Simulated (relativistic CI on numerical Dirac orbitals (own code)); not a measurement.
# Cm XLIV (Cm⁴³⁺): levels and lines, part 2 of 2

Aim: the low levels of Cm⁴³⁺, their labels and the strongest lines; runs with one setting changed show what the result hangs on.

Calculated with an in-house relativistic CI code, version 3; Dirac-Coulomb-Breit CI, KLI orbitals optimised for each configuration.

## Step 3: Correlation estimate p86

Input settings:

```ini
atom Cm  Z=96  charge=43  electrons=53
nucleus A=247  rms_radius_fm=5.8153
hamiltonian dirac-coulomb  breit=on  qed=on  c_scale=1
orbitals kli  potential=per-configuration
slater_scale 1
correlation p86
mixing on
configurations
  [Kr] 4d10 4f7
  [Kr] 4d9 4f8
  [Kr] 4d10 4f6 5s
  [Ar] 3d10 4s2 4p5 4d10 4f8
  [Kr] 4d10 4f6 5p
  [Kr] 4d10 4f5 5s2
  [Ar] 3d10 4s 4p6 4d10 4f8
  [Kr] 4d10 4f6 6s
  [Ar] 3d10 4p6 4d10 4f9
  [Ar] 3d10 4p6 4d10 4f7 5s2
end
```

Result record:

```text
status: converged
levels [i, E_cm, J2, conf, term, w_term, w_jj]:
  - [0, 0, 7, "4s2 4p6 4d10 4f7", "6P*", 0.2262, 0.7582]
  - [1, 84631.388, 7, "4s2 4p6 4d10 4f7", "8S*", 0.2763, 0.5904]
  - [2, 136945.21, 5, "4s2 4p6 4d10 4f7", "4D*", 0.2008, 0.8976]
  - [3, 139232.87, 9, "4s2 4p6 4d10 4f7", "4H*", 0.2327, 0.9513]
  - [4, 152178.38, 17, "4s2 4p6 4d10 4f7", "4K*", 0.3134, 0.9197]
  - [5, 162068.76, 7, "4s2 4p6 4d10 4f7", "4H*", 0.1492, 0.7085]
  - [6, 168094.01, 11, "4s2 4p6 4d10 4f7", "4H*", 0.18, 0.8692]
  - [7, 172844.09, 3, "4s2 4p6 4d10 4f7", "6P*", 0.27, 0.7159]
  - [8, 174615.13, 13, "4s2 4p6 4d10 4f7", "4H*", 0.2071, 0.8801]
  - [9, 186297.2, 9, "4s2 4p6 4d10 4f7", "6F*", 0.1412, 0.8541]
  - [10, 191807, 15, "4s2 4p6 4d10 4f7", "6I*", 0.239, 0.7591]
  - [11, 210506.23, 7, "4s2 4p6 4d10 4f7", "4D*", 0.2216, 0.4871]
  - "... 388 more rows left out ..."
n_levels_all: 8893
total_energy [Ha]: -30153.736206
configurations [conf, odd, states, E_av_cm, breit_Ha, qed_Ha, corr_Ha]:
  - ["4s2 4p6 4d10 4f7", 1, 3432, 527413, 43.3, 31.16, -4.32]
  - ["4s2 4p6 4d9 4f8", 0, 30030, 3.63152e+06, 43.24, 31.16, -4.316]
  - ["4s2 4p6 4d10 4f6 5s", 0, 6006, 3.47591e+06, 43.34, 31.21, -4.261]
  - ["4s2 4p5 4d10 4f8", 1, 18018, 7.10595e+06, 43.14, 31.13, -4.309]
  - ["4s2 4p6 4d10 4f6 5p", 1, 18018, 4.77811e+06, 43.35, 31.17, -4.253]
  - ["4s2 4p6 4d10 4f5 5s2", 1, 2002, 6.54851e+06, 43.39, 31.27, -4.213]
  - ["4s 4p6 4d10 4f8", 0, 6006, 1.03147e+07, 43.16, 31.02, -4.306]
  - ["4s2 4p6 4d10 4f6 6s", 0, 6006, 8.67974e+06, 43.31, 31.19, -4.266]
  - ["4p6 4d10 4f9", 1, 2002, 2.01323e+07, 43.03, 30.89, -4.293]
  - ["4p6 4d10 4f7 5s2", 1, 3432, 2.6172e+07, 43.11, 31, -4.186]
ionisation_energy [eV]: 2092.95
```

Wall time 16 s (1 thread, shared host).

Shifts of the excitation energies against the main run, counted from its lowest level (cm⁻¹):

```tsv
level	main run	shift
4f7 [4f5/2^5 4f7/2^2] J=7/2°	84632	-0.2
4f7 [4f5/2^5 4f7/2^2] J=5/2°	136945	+0.2
4f7 [4f5/2^5 4f7/2^2] J=9/2°	139233	+0.1
4f7 [4f5/2^5 4f7/2^2] J=17/2°	152179	-0.3
4f7 [4f5/2^5 4f7/2^2] J=7/2° (ii)	162069	+0.1
4f7 [4f5/2^5 4f7/2^2] J=11/2°	168094	+0.1
4f7 [4f5/2^5 4f7/2^2] J=3/2°	172844	+0.3
4f7 [4f5/2^5 4f7/2^2] J=13/2°	174615	+0.2
4f7 [4f5/2^5 4f7/2^2] J=9/2° (ii)	186297	+0.3
4f7 [4f5/2^5 4f7/2^2] J=15/2°	191807	+0.0
4f7 [4f5/2^4 4f7/2^3] J=7/2°	210506	-0.0
4f7 [4f5/2^5 4f7/2^2] J=5/2° (ii)	211131	+0.5
```

## Step 4: The first configuration alone

Input settings:

```ini
atom Cm  Z=96  charge=43  electrons=53
nucleus A=247  rms_radius_fm=5.8153
hamiltonian dirac-coulomb  breit=on  qed=on  c_scale=1
orbitals kli  potential=per-configuration
slater_scale 1
correlation none
mixing on
configurations
  [Kr] 4d10 4f7
end
```

Result record:

```text
status: converged
levels [i, E_cm, J2, conf, term, w_term, w_jj]:
  - [0, 0, 7, "4f7", "6P*", 0.2295, 0.751]
  - [1, 84085.097, 7, "4f7", "8S*", 0.2763, 0.583]
  - [2, 137377.93, 5, "4f7", "4D*", 0.2004, 0.8955]
  - [3, 139334.62, 9, "4f7", "4H*", 0.2343, 0.9506]
  - [4, 151609.97, 17, "4f7", "4K*", 0.313, 0.9197]
  - [5, 162164.14, 7, "4f7", "4H*", 0.1504, 0.7012]
  - [6, 168335.23, 11, "4f7", "4H*", 0.1809, 0.8658]
  - [7, 173449.04, 3, "4f7", "6P*", 0.2745, 0.7095]
  - [8, 175154.83, 13, "4f7", "4H*", 0.2047, 0.8757]
  - [9, 186788.57, 9, "4f7", "6F*", 0.1423, 0.8516]
  - [10, 191868.29, 15, "4f7", "6I*", 0.2441, 0.7528]
  - [11, 210306.03, 7, "4f7", "4D*", 0.2247, 0.4811]
  - "... 315 more rows left out ..."
n_levels_all: 327
total_energy [Ha]: -30149.406779
configurations [conf, odd, states, E_av_cm, breit_Ha, qed_Ha, corr_Ha]:
  - ["4f7", 1, 3432, 525315, 43.3, 31.16, "-"]
```

Run time: 0.33 s. Hardware: 1 thread, shared host.

How the levels moved (cm⁻¹, from the main run's lowest level): (levels that can't be paired are left out)

```tsv
level	main run	shift
4f7 [4f5/2^5 4f7/2^2] J=7/2°	84632	-546.5
4f7 [4f5/2^5 4f7/2^2] J=5/2°	136945	+432.9
4f7 [4f5/2^5 4f7/2^2] J=9/2°	139233	+101.9
4f7 [4f5/2^5 4f7/2^2] J=17/2°	152179	-568.7
4f7 [4f5/2^5 4f7/2^2] J=7/2° (ii)	162069	+95.5
4f7 [4f5/2^5 4f7/2^2] J=11/2°	168094	+241.3
4f7 [4f5/2^5 4f7/2^2] J=3/2°	172844	+605.3
4f7 [4f5/2^5 4f7/2^2] J=13/2°	174615	+539.9
4f7 [4f5/2^5 4f7/2^2] J=9/2° (ii)	186297	+491.7
4f7 [4f5/2^5 4f7/2^2] J=15/2°	191807	+61.3
4f7 [4f5/2^4 4f7/2^3] J=7/2°	210506	-200.2
```

## Step 5: The first 3 configurations alone

Settings: those of step 4 with these lines changed.

```diff
@@ -9,2 +9,4 @@
   [Kr] 4d10 4f7
+  [Kr] 4d9 4f8
+  [Kr] 4d10 4f6 5s
 end
```

Result record:

```text
status: converged
levels [i, E_cm, J2, conf, term, w_term, w_jj]:
  - [0, 0, 7, "4d10 4f7", "6P*", 0.2295, 0.751]
  - [1, 84085.097, 7, "4d10 4f7", "8S*", 0.2763, 0.583]
  - [2, 137377.93, 5, "4d10 4f7", "4D*", 0.2004, 0.8955]
  - [3, 139334.62, 9, "4d10 4f7", "4H*", 0.2343, 0.9506]
  - [4, 151609.97, 17, "4d10 4f7", "4K*", 0.313, 0.9197]
  - [5, 162164.14, 7, "4d10 4f7", "4H*", 0.1504, 0.7012]
  - [6, 168335.23, 11, "4d10 4f7", "4H*", 0.1809, 0.8658]
  - [7, 173449.04, 3, "4d10 4f7", "6P*", 0.2745, 0.7095]
  - [8, 175154.83, 13, "4d10 4f7", "4H*", 0.2047, 0.8757]
  - [9, 186788.57, 9, "4d10 4f7", "6F*", 0.1423, 0.8516]
  - [10, 191868.29, 15, "4d10 4f7", "6I*", 0.2441, 0.7528]
  - [11, 210306.03, 7, "4d10 4f7", "4D*", 0.2247, 0.4811]
  - [12, 212024.34, 5, "4d10 4f7", "6D*", 0.1815, 0.7172]
  - [13, 213118.15, 11, "4d10 4f7", "6G*", 0.2124, 0.8218]
  - [14, 229046.08, 13, "4d10 4f7", "4H*", 0.2011, 0.8232]
  - [15, 237619.73, 7, "4d10 4f7", "4G*", 0.2027, 0.7591]
  - "... 384 more rows left out ..."
n_levels_all: 3628
total_energy [Ha]: -30149.406779
configurations [conf, odd, states, E_av_cm, breit_Ha, qed_Ha, corr_Ha]:
  - ["4d10 4f7", 1, 3432, 525315, 43.3, 31.16, "-"]
  - ["4d9 4f8", 0, 30030, 3.62847e+06, 43.24, 31.16, "-"]
  - ["4d10 4f6 5s", 0, 6006, 3.46086e+06, 43.34, 31.21, "-"]
```

It took 6.9 s on 1 thread, shared host.

How the levels moved (cm⁻¹, from the main run's lowest level): (levels that can't be paired are left out)

```tsv
level	main run	shift
4f7 [4f5/2^5 4f7/2^2] J=7/2°	84632	-546.5
4f7 [4f5/2^5 4f7/2^2] J=5/2°	136945	+432.9
4f7 [4f5/2^5 4f7/2^2] J=9/2°	139233	+101.9
4f7 [4f5/2^5 4f7/2^2] J=17/2°	152179	-568.7
4f7 [4f5/2^5 4f7/2^2] J=7/2° (ii)	162069	+95.5
4f7 [4f5/2^5 4f7/2^2] J=11/2°	168094	+241.3
4f7 [4f5/2^5 4f7/2^2] J=3/2°	172844	+605.3
4f7 [4f5/2^5 4f7/2^2] J=13/2°	174615	+539.9
4f7 [4f5/2^5 4f7/2^2] J=9/2° (ii)	186297	+491.7
4f7 [4f5/2^5 4f7/2^2] J=15/2°	191807	+61.3
4f7 [4f5/2^4 4f7/2^3] J=7/2°	210506	-200.2
```

## Step 6: What each setting moved

This closing draws on all 2 parts.

| run | time | mean size of shift, levels followed (cm⁻¹) | lowest level | ionisation energy (eV) |
| --- | --- | --- | --- | --- |
| main run | 16 s | 0 | 4f7 [4f7/2] J=7/2° | 2090.7 |
| correlation estimate p86 | 16 s | 0.2 | 4f7 [4f7/2] J=7/2° | 2093.0 |
| the first configuration alone | 0.33 s | 353 | 4f7 [4f7/2] J=7/2° | - |
| the first 3 configurations alone | 6.9 s | 353 | 4f7 [4f7/2] J=7/2° | - |

The tabulated theoretical ionisation energy (NIST) is 2060 eV.

## Step 7: Results

```
                                                                         quantity                                           value
                                                                     lowest level                              4f7 [4f7/2] J=7/2°
                                                                 first excitation        4f7 [4f5/2^5 4f7/2^2] J=7/2°, 84632 cm⁻¹
                                                 lowest level of the other parity     4d9 4f8 [4d5/2^5 4f7/2^2] J=17/2, 347.89 eV
                                                              levels in the model                                            8893
fastest E1 line (by rate) to the lowest level among the lowest 400 of 8893 levels  3.464 nm, from 4d9 4f8 [4d5/2^5 4f7/2^2] J=9/2
                                                                ionisation energy                                       2090.7 eV
                                  ionisation energy, tabulated theoretical (NIST)                                         2060 eV
```

4f7 [4f7/2] J=7/2° comes out lowest; its LS label holds 23 % and its jj label 76 %; over the low levels the means are 22 and 78 %, so jj coupling describes them better. The ionisation energy agrees with the tabulated theoretical value within its uncertainty of 100 eV. NIST names this ground level 8S°7/2; the leading computed term differs because terms mix. Lifetimes count radiative decay inside the model alone.
